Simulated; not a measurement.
# HfGeTe: structure and electronic properties

This session takes HfGeTe and sets out to find the equilibrium cell.

Computed with an electronic-structure code (DFT r2SCAN, scalar-relativistic, plane waves, PAW, unless a step's input says otherwise).

### 1 Starting point

It takes space group P4/nmm (No. 129, tetragonal). Conventional cell: a = 3.870 Å, b = 3.870 Å, c = 8.500 Å, α = 90.00°, β = 90.00°, γ = 90.00°. Hf (site symmetry 4mm) is surrounded by 4 Ge at 2.82 Å and 5 Te at 2.98 to 3.22 Å. Ge (site symmetry -4m2) has 4 Ge at 2.74 Å and 4 Hf at 2.82 Å as nearest neighbours. Around Te (site symmetry 4mm) lie 5 Hf at 2.98 to 3.22 Å and 4 Te at 3.41 Å.

Structure file:

```
Hf Ge Te
1.0
     3.87000    0.00000    0.00000
     0.00000    3.87000    0.00000
     0.00000    0.00000    8.50000
Hf Ge Te
2 2 2
Direct
  0.00000 0.50000 0.24100
  0.50000 0.00000 0.75900
  0.00000 0.00000 0.00000
  0.50000 0.50000 0.00000
  0.00000 0.50000 0.62000
  0.50000 0.00000 0.38000
```

The structure comes from the Crystallography Open Database.

### 2 Quick check of gap, pressure and forces

Contents of input.yaml:

```yaml
crystal:
  lattice:
    - [3.87, 0.0, 0.0]
    - [0.0, 3.87, 0.0]
    - [0.0, 0.0, 8.5]
  atoms:
    - { symbol: Hf, position: [0.0, 0.5, 0.241] }
    - { symbol: Hf, position: [0.5, 0.0, 0.759] }
    - { symbol: Ge, position: [0.0, 0.0, 0.0] }
    - { symbol: Ge, position: [0.5, 0.5, 0.0] }
    - { symbol: Te, position: [0.0, 0.5, 0.62] }
    - { symbol: Te, position: [0.5, 0.0, 0.38] }
basis:
  ecutwfc: 500
kpoints:
  mp_grid: { grid: [6, 6, 2] }
hamiltonian:
  xc: r2scan
scf:
  occupations: { method: gaussian, width: 0.1 }
output:
  forces: true
  stress: true
  eigenvalues: true
```

Launch:

```
$ dft run input.yaml --threads 1 --pin off --max-ram 2560MiB --backend cpu --events-out ev --progress --plain --runs-dir out
```

What it wrote, cut to the lines that bear on the results:

```text
Warning: RAYON_NUM_THREADS=1 ignored (pool sized by the plan → 1); use --threads N
[...]
Pseudopotentials: kind: paw
Pseudopotential: Hf, paw, valence charge 26, recommended cutoff 500 eV (meta_gga), Hf.paw
Pseudopotential: Ge, paw, valence charge 14, recommended cutoff 500 eV (meta_gga), Ge.paw
Pseudopotential: Te, paw, valence charge 16, recommended cutoff 500 eV (meta_gga), Te.paw
Functional definition: r2SCAN
[...]
Crystal: 6 atoms, lattice volume = 127.304 Å³
Basis set: ecut = 500 eV, 3155 PW (Γ), exchange–correlation on 120×120×256 points (64 copies of the dense FFT grid, shifted against one another)
Bands: 68, of which v1, the nominal top of the filled ones, is band 56 counted from 1 (55 counted from 0)
[...]
SCF converged after 8 iterations
Free energy (F): -54065.920207 eV
[...]
E sigma→0 (E₀):  -54065.916227 eV
Entropy (-TS):   -0.007960 eV (-1.327 meV/atom)
Fermi energy:    15.815754 eV
[...]
--- Forces (eV/Å), atoms counted from 1 ---
  atom   1  Hf     0.00000000     0.00000000     0.66675975
  atom   2  Hf     0.00000000     0.00000000    -0.66675975
  atom   3  Ge     0.00000000     0.00000000     0.00000000
  atom   4  Ge     0.00000000     0.00000000    -0.00000000
  atom   5  Te     0.00000000     0.00000000     0.32641831
  atom   6  Te     0.00000000     0.00000000    -0.32641831
[...]
--- Stress (GPa, compression-positive) ---
        0.685620       0.000000       0.000000
        0.000000       0.685620       0.000000
        0.000000       0.000000       2.314727
  P = ⅓ Tr σ = 1.2287 GPa (12.287 kbar)
--- Band table (eV; the first three rows and the last of 20) ---
[...]
```

Hardware: 1 thread of Arm Neoverse V2, shared host; peak memory 0.73 GiB.

The probe gives pressure 1.2 GPa, largest force 0.67 eV/Å, gap on this mesh 0.04 eV. Stress or forces are large, so a loose relaxation on a coarse mesh comes first.

(Part 1 of 3 ends here.)
